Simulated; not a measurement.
# C8H4N2: single points with varied inputs, part 2 of 2

Gaussian basis; the settings change from run to run. The steps go on from the part before.

## 6. B97M-V/cc-pVTZ-DK

This run has charge +1, multiplicity 2, atoms shaken by 0.15 Å, relativity set to scalar.

The input, in.yaml:

```yaml
crystal:
  periodic: [false, false, false]
  atoms:
    - {symbol: N, position_ang: [1.041137, -3.626227, -1.272165]}
    - {symbol: C, position_ang: [1.001411, -2.429673, -0.836889]}
    - {symbol: C, position_ang: [0.202338, -1.139103, -0.688262]}
    - {symbol: C, position_ang: [-0.568007, -0.542216, -1.339473]}
    - {symbol: C, position_ang: [-0.970245, 0.849627, -1.014398]}
    - {symbol: C, position_ang: [-0.560515, 1.539091, -0.085825]}
    - {symbol: C, position_ang: [0.216585, 0.602606, 1.063417]}
    - {symbol: C, position_ang: [0.442875, 1.200490, 2.196557]}
    - {symbol: N, position_ang: [0.993153, 1.675869, 3.314518]}
    - {symbol: C, position_ang: [0.528831, -0.490826, 0.626357]}
    - {symbol: H, position_ang: [-0.874497, -0.850083, -2.346082]}
    - {symbol: H, position_ang: [-1.935240, 1.247011, -1.721560]}
    - {symbol: H, position_ang: [-1.050278, 2.275565, 0.634792]}
    - {symbol: H, position_ang: [1.344707, -1.069694, 1.580271]}
basis:
  gaussian: {orbitals: cc-pVTZ-DK}
total_charge: 1
magnetization: {spin_polarized: true, initial_magnetization: 1}
hamiltonian: {xc: {name: B97M-V}, pseudopotentials: {relativity: scalar}}
```

On the command line:

```sh
$ dft run in.yaml --threads 2 --pin off --events-out ev --progress --plain --max-ram 32768MiB --backend cuda --devices 0, --max-vram 18GiB
```

Log (excerpt; [...] marks lines left out):

```text
Functional definition: B97M-V
  name "B97M-V"
  cite "Mardirossian & Head-Gordon, J. Chem. Phys. 142, 074111 (2015) doi:10.1063/1.4907719"
  cite "Becke, J. Chem. Phys. 107, 8554 (1997) doi:10.1063/1.475007"
  cite "Vydrov & Van Voorhis, J. Chem. Phys. 133, 244103 (2010) doi:10.1063/1.3521275"
  # Of w^i u^j: cxij and so on, Table III.
[...]
  gx(w, u) = cx00 + cx01*u + cx02*u^2 + (cx10 + cx11*u)*w
  gss(w, u) = css00 + css02*u^2 + css10*w + (css32*w^3 + css42*w^4)*u^2
  gos(w, u) = cos00 + cos01*u + cos03*u^3 + cos10*w + cos32*w^3*u^2
[...]
      + integral(e_c_pw_mod_opposite_spin*gos(b97_w_opposite, b97_u_opposite)) + vv10(b, c)
1916 factors; their error is unknown
[...]
mean field -11330.05823793 eV, -416.3719604547 hartree, gradient 2.7e-5 eV, S^2 0.779706; 10 other end points of the search recorded, 0 dependent functions left out
reference -11330.05829831 eV, -416.3719626736 hartree; 33, 32 occupied and 323, 324 virtual orbitals, 1916 factors
Total energy: -11330.05829831 eV, -416.3719626736 hartree
Relativity: scalar
```

Run time: 28 s. Hardware: 1 × H100 (card shared with other runs) with 2 threads of AMD EPYC 7R13, shared host; peak host memory 1.2 GiB.

⟨S²⟩ 0.780.

## 7. SVWN5/x2c-TZVPPall

Set apart from the defaults: the search for lower states set to full.

The input, in.yaml:

```yaml
crystal:
  periodic: [false, false, false]
  atoms:
    - {symbol: N, position_ang: [0.979439, -3.508105, -1.154948]}
    - {symbol: C, position_ang: [0.644066, -2.444359, -0.870403]}
    - {symbol: C, position_ang: [0.224836, -1.124968, -0.523103]}
    - {symbol: C, position_ang: [-0.612391, -0.413073, -1.382390]}
    - {symbol: C, position_ang: [-1.017972, 0.866096, -1.044407]}
    - {symbol: C, position_ang: [-0.597252, 1.442188, 0.141388]}
    - {symbol: C, position_ang: [0.239962, 0.729457, 0.999995]}
    - {symbol: C, position_ang: [0.674707, 1.322402, 2.223341]}
    - {symbol: N, position_ang: [1.022574, 1.804993, 3.208781]}
    - {symbol: C, position_ang: [0.654345, -0.556760, 0.671357]}
    - {symbol: H, position_ang: [-0.937646, -0.870129, -2.308444]}
    - {symbol: H, position_ang: [-1.667816, 1.419042, -1.711164]}
    - {symbol: H, position_ang: [-0.910616, 2.442518, 0.412337]}
    - {symbol: H, position_ang: [1.303756, -1.109302, 1.337639]}
basis:
  gaussian: {orbitals: x2c-TZVPPall}
hamiltonian: {xc: {name: SVWN5}}
scf: {lower_state_search: full}
output: {forces: true}
```

Same command.

Log (excerpt; [...] marks lines left out):

```text
Functional definition: SVWN5
  name "SVWN5"
  cite "Dirac, Proc. Camb. Phil. Soc. 26, 376 (1930) doi:10.1017/S0305004100016108"
  cite "Slater, Phys. Rev. 81, 385 (1951) doi:10.1103/PhysRev.81.385"
  cite "Vosko, Wilk & Nusair, Can. J. Phys. 58, 1200 (1980) doi:10.1139/p80-159"
[...]
1986 factors; their error is unknown
[...]
mean field -11248.72860579 eV, -413.3831516007 hartree, gradient 2.0e-5 eV, S^2 0.000000; 0 other end points of the search recorded, 0 dependent functions left out
[...]
reference -11248.72864540 eV, -413.3831530563 hartree; 33, 33 occupied and 333, 333 virtual orbitals, 1986 factors
Total energy: -11248.72864540 eV, -413.3831530563 hartree
Relativity: scalar
Atom 0 at     0.979439    -3.508105    -1.154948 Å, force     0.230697    -0.733973    -0.197532 eV/Å
Atom 1 at     0.644066    -2.444359    -0.870403 Å, force    -0.347829     1.101633     0.294061 eV/Å
[...]
Atom 4 at    -1.017972     0.866096    -1.044407 Å, force     0.270109    -0.229923     0.277297 eV/Å
Atom 5 at    -0.597252     1.442188     0.141388 Å, force     0.087627    -0.359221    -0.140027 eV/Å
Atom 6 at     0.239962     0.729457     0.999995 Å, force     0.103374     0.135834     0.286926 eV/Å
Atom 7 at     0.674707     1.322402     2.223341 Å, force    -0.360664    -0.499161    -1.020597 eV/Å
Atom 8 at     1.022574     1.804993     3.208781 Å, force     0.239365     0.334079     0.679684 eV/Å
Atom 9 at     0.654345    -0.556760     0.671357 Å, force    -0.237449     0.202169    -0.243652 eV/Å
Atom 10 at    -0.937646    -0.870129    -2.308444 Å, force    -0.094659    -0.152901    -0.285810 eV/Å
Atom 11 at    -1.667816     1.419042    -1.711164 Å, force    -0.199196     0.169324    -0.204292 eV/Å
Atom 12 at    -0.910616     2.442518     0.412337 Å, force    -0.090863     0.310923     0.095161 eV/Å
Atom 13 at     1.303756    -1.109302     1.337639 Å, force     0.207318    -0.176311     0.212637 eV/Å
Dipole moment:    -0.543208     0.462092    -0.557259 e Å
```

Run time: 4.7 s. Hardware: 1 × H100 (card shared with other runs) with 2 threads of AMD EPYC 7R13, shared host; peak host memory 0.9 GiB.

Largest force 1.192 eV/Å, dipole 4.35 D.

## 8. r2SCAN50/cc-pVTZ

This run has a point charge of 0.50 e beside it, D4 dispersion.

in.yaml: that of step 7 with these lines changed.

```diff
@@ -18,5 +18,3 @@
 basis:
-  gaussian: {orbitals: x2c-TZVPPall}
-hamiltonian: {xc: {name: SVWN5}}
-scf: {lower_state_search: full}
-output: {forces: true}
+  gaussian: {orbitals: cc-pVTZ, point_charges: [{charge: 0.50, position_ang: [6.087, -0.264, 0.523]}]}
+hamiltonian: {xc: {name: r2SCAN50}, dispersion: d4}
```

The command is unchanged.

Log (excerpt; [...] marks lines left out):

```text
Functional definition: r2SCAN50
  name "r2SCAN50"
  cite "Bursch, Neugebauer, Ehlert & Grimme, J. Chem. Phys. 156, 134105 (2022) doi:10.1063/5.0086040"
  cite "Furness, Kaplan, Ning, Perdew & Sun, J. Phys. Chem. Lett. 11, 8208 (2020) doi:10.1021/acs.jpclett.0c02405"
  cite "Furness, Kaplan, Ning, Perdew & Sun, J. Phys. Chem. Lett. 11, 9248 (2020) doi:10.1021/acs.jpclett.0c03077"
  parent r2scan
[...]
2208 factors; their error is unknown
[...]
mean field -11334.12444661 eV, -416.5213908673 hartree, gradient 2.5e-5 eV, S^2 0.000000; 0 other end points of the search recorded, 0 dependent functions left out
reference -11334.12445312 eV, -416.5213911065 hartree; 33, 33 occupied and 323, 323 virtual orbitals, 2208 factors
Total energy: -11334.27278644 eV, -416.5268422557 hartree
```

Wall time 4.5 s (1 × H100 (card shared with other runs) with 2 threads of AMD EPYC 7R13, shared host); peak host memory 0.9 GiB.

## 9. B3LYP5/cc-pVTZ

This run has a grid of angular degree 11.

in.yaml: that of step 8 with these lines changed.

```diff
@@ -18,3 +18,3 @@
 basis:
-  gaussian: {orbitals: cc-pVTZ, point_charges: [{charge: 0.50, position_ang: [6.087, -0.264, 0.523]}]}
-hamiltonian: {xc: {name: r2SCAN50}, dispersion: d4}
+  gaussian: {orbitals: cc-pVTZ, final_grid: {core_spheres: 5, valence_spheres: 4, degree: 11}}
+hamiltonian: {xc: {name: B3LYP5}}
```

Launched as before.

Log (excerpt; [...] marks lines left out):

```text
Functional definition: B3LYP5
  name "B3LYP5"
  cite "Stephens, Devlin, Chabalowski & Frisch, J. Phys. Chem. 98, 11623 (1994) doi:10.1021/j100096a001"
  cite "Becke, Phys. Rev. A 38, 3098 (1988) doi:10.1103/PhysRevA.38.3098"
  cite "Lee, Yang & Parr, Phys. Rev. B 37, 785 (1988) doi:10.1103/PhysRevB.37.785"
  cite "Vosko, Wilk & Nusair, Can. J. Phys. 58, 1200 (1980) doi:10.1139/p80-159"
[...]
1902 factors; their error is unknown
[...]
mean field -11337.06121274 eV, -416.6293150322 hartree, gradient 3.5e-5 eV, S^2 0.000000; 0 other end points of the search recorded, 0 dependent functions left out
reference -11337.06163575 eV, -416.6293305773 hartree; 33, 33 occupied and 323, 323 virtual orbitals, 1902 factors
Total energy: -11337.06163575 eV, -416.6293305773 hartree
```

It took 4 s on 1 × H100 (card shared with other runs) with 2 threads of AMD EPYC 7R13, shared host; peak host memory 0.85 GiB.

## 10. PBEsol/def2-mTZVPP

Options: unrestricted orbitals.

in.yaml: that of step 9 with these lines changed.

```diff
@@ -18,3 +18,5 @@
 basis:
-  gaussian: {orbitals: cc-pVTZ, final_grid: {core_spheres: 5, valence_spheres: 4, degree: 11}}
-hamiltonian: {xc: {name: B3LYP5}}
+  gaussian: {orbitals: def2-mTZVPP}
+magnetization: {spin_polarized: true, initial_magnetization: 0}
+hamiltonian: {xc: {name: PBEsol}}
+output: {forces: true}
```

On the command line:

```sh
$ dft run in.yaml --threads 2 --pin off --events-out ev --progress --plain --max-ram 32768MiB --backend cpu
```

Log (excerpt; [...] marks lines left out):

```text
Functional definition: PBEsol
  name "PBEsol"
  cite "Perdew et al., Phys. Rev. Lett. 100, 136406 (2008) doi:10.1103/PhysRevLett.100.136406"
  cite "Perdew, Burke & Ernzerhof, Phys. Rev. Lett. 77, 3865 (1996) doi:10.1103/PhysRevLett.77.3865"
  parent pbesol
[...]
2012 factors; their error is unknown
[...]
mean field -11283.00704982 eV, -414.6428611841 hartree, gradient 2.5e-5 eV, S^2 0.000000; 0 other end points of the search recorded, 0 dependent functions left out
[...]
reference -11283.00709023 eV, -414.6428626690 hartree; 33, 33 occupied and 187, 187 virtual orbitals, 2012 factors
Total energy: -11283.00709023 eV, -414.6428626690 hartree
Atom 0 at     0.979439    -3.508105    -1.154948 Å, force     0.480896    -1.527281    -0.409586 eV/Å
Atom 1 at     0.644066    -2.444359    -0.870403 Å, force    -0.477419     1.516223     0.406876 eV/Å
[...]
Atom 4 at    -1.017972     0.866096    -1.044407 Å, force     0.032599    -0.027822     0.033590 eV/Å
Atom 5 at    -0.597252     1.442188     0.141388 Å, force    -0.038396     0.023670    -0.046731 eV/Å
Atom 6 at     0.239962     0.729457     0.999995 Å, force     0.129340     0.177899     0.365344 eV/Å
Atom 7 at     0.674707     1.322402     2.223341 Å, force    -0.495119    -0.689174    -1.404290 eV/Å
Atom 8 at     1.022574     1.804993     3.208781 Å, force     0.498880     0.693830     1.414621 eV/Å
Atom 9 at     0.654345    -0.556760     0.671357 Å, force     0.018074    -0.015238     0.018514 eV/Å
Atom 10 at    -0.937646    -0.870129    -2.308444 Å, force    -0.121650    -0.170763    -0.346457 eV/Å
Atom 11 at    -1.667816     1.419042    -1.711164 Å, force    -0.242050     0.205784    -0.248260 eV/Å
Atom 12 at    -0.910616     2.442518     0.412337 Å, force    -0.117193     0.374143     0.101107 eV/Å
Atom 13 at     1.303756    -1.109302     1.337639 Å, force     0.245467    -0.208768     0.251781 eV/Å
Dipole moment:    -0.540046     0.459402    -0.554015 e Å
```

It took 7 s on 2 threads of AMD EPYC 7R13, shared host.

Largest force 1.653 eV/Å, dipole 4.32 D, ⟨S²⟩ 0.000.

## 11. All runs side by side

```csv
level,charge,multiplicity,geometry,functions,energy (eV),time
r2SCANh/x2c-TZVPPall,0,1,relaxed,366,-11341.841,10 s
wPBEh/cc-pVDZ,0,1,"scaled, point charge",160,-11327.229,3 s
CCSD(T)/pcseg-2,0,1,relaxed,356,-11318.648,2.3 min
r2SCANh/aug-cc-pVDZ,0,1,relaxed,266,-11334.048,25 s
B97M-V/cc-pVTZ-DK,1,2,shaken,356,-11330.058,28 s
SVWN5/x2c-TZVPPall,0,1,relaxed,366,-11248.729,4.7 s
r2SCAN50/cc-pVTZ,0,1,"relaxed, point charge",356,-11334.273,4.5 s
B3LYP5/cc-pVTZ,0,1,relaxed,356,-11337.062,4 s
PBEsol/def2-mTZVPP,0,1,relaxed,220,-11283.007,7 s
```

## 12. Summary of results

This closing draws on all 2 parts.

| quantity | value |
| --- | --- |
| runs | 9 |
| quickest | wPBEh/cc-pVDZ, 3 s |
| slowest | CCSD(T)/pcseg-2, 2.3 min |
| spread of total energies, same state and geometry | 93.1 eV |
| dipole, same state and geometry | 4.32 to 4.44 D |

Run time spans a factor of 47, from wPBEh/cc-pVDZ to CCSD(T)/pcseg-2. The jobs differ in tasks and options as well as level. Total energies at one charge and spin differ by 93 eV between levels, so only differences within one level mean anything. At the PBE0-D4/def2-TZVP geometry and in the same state, runs without warnings or point charges leave forces up to 1.65 eV/Å (PBEsol/def2-mTZVPP). At that geometry and state the dipole changes by 3 % between the lowest and highest value.
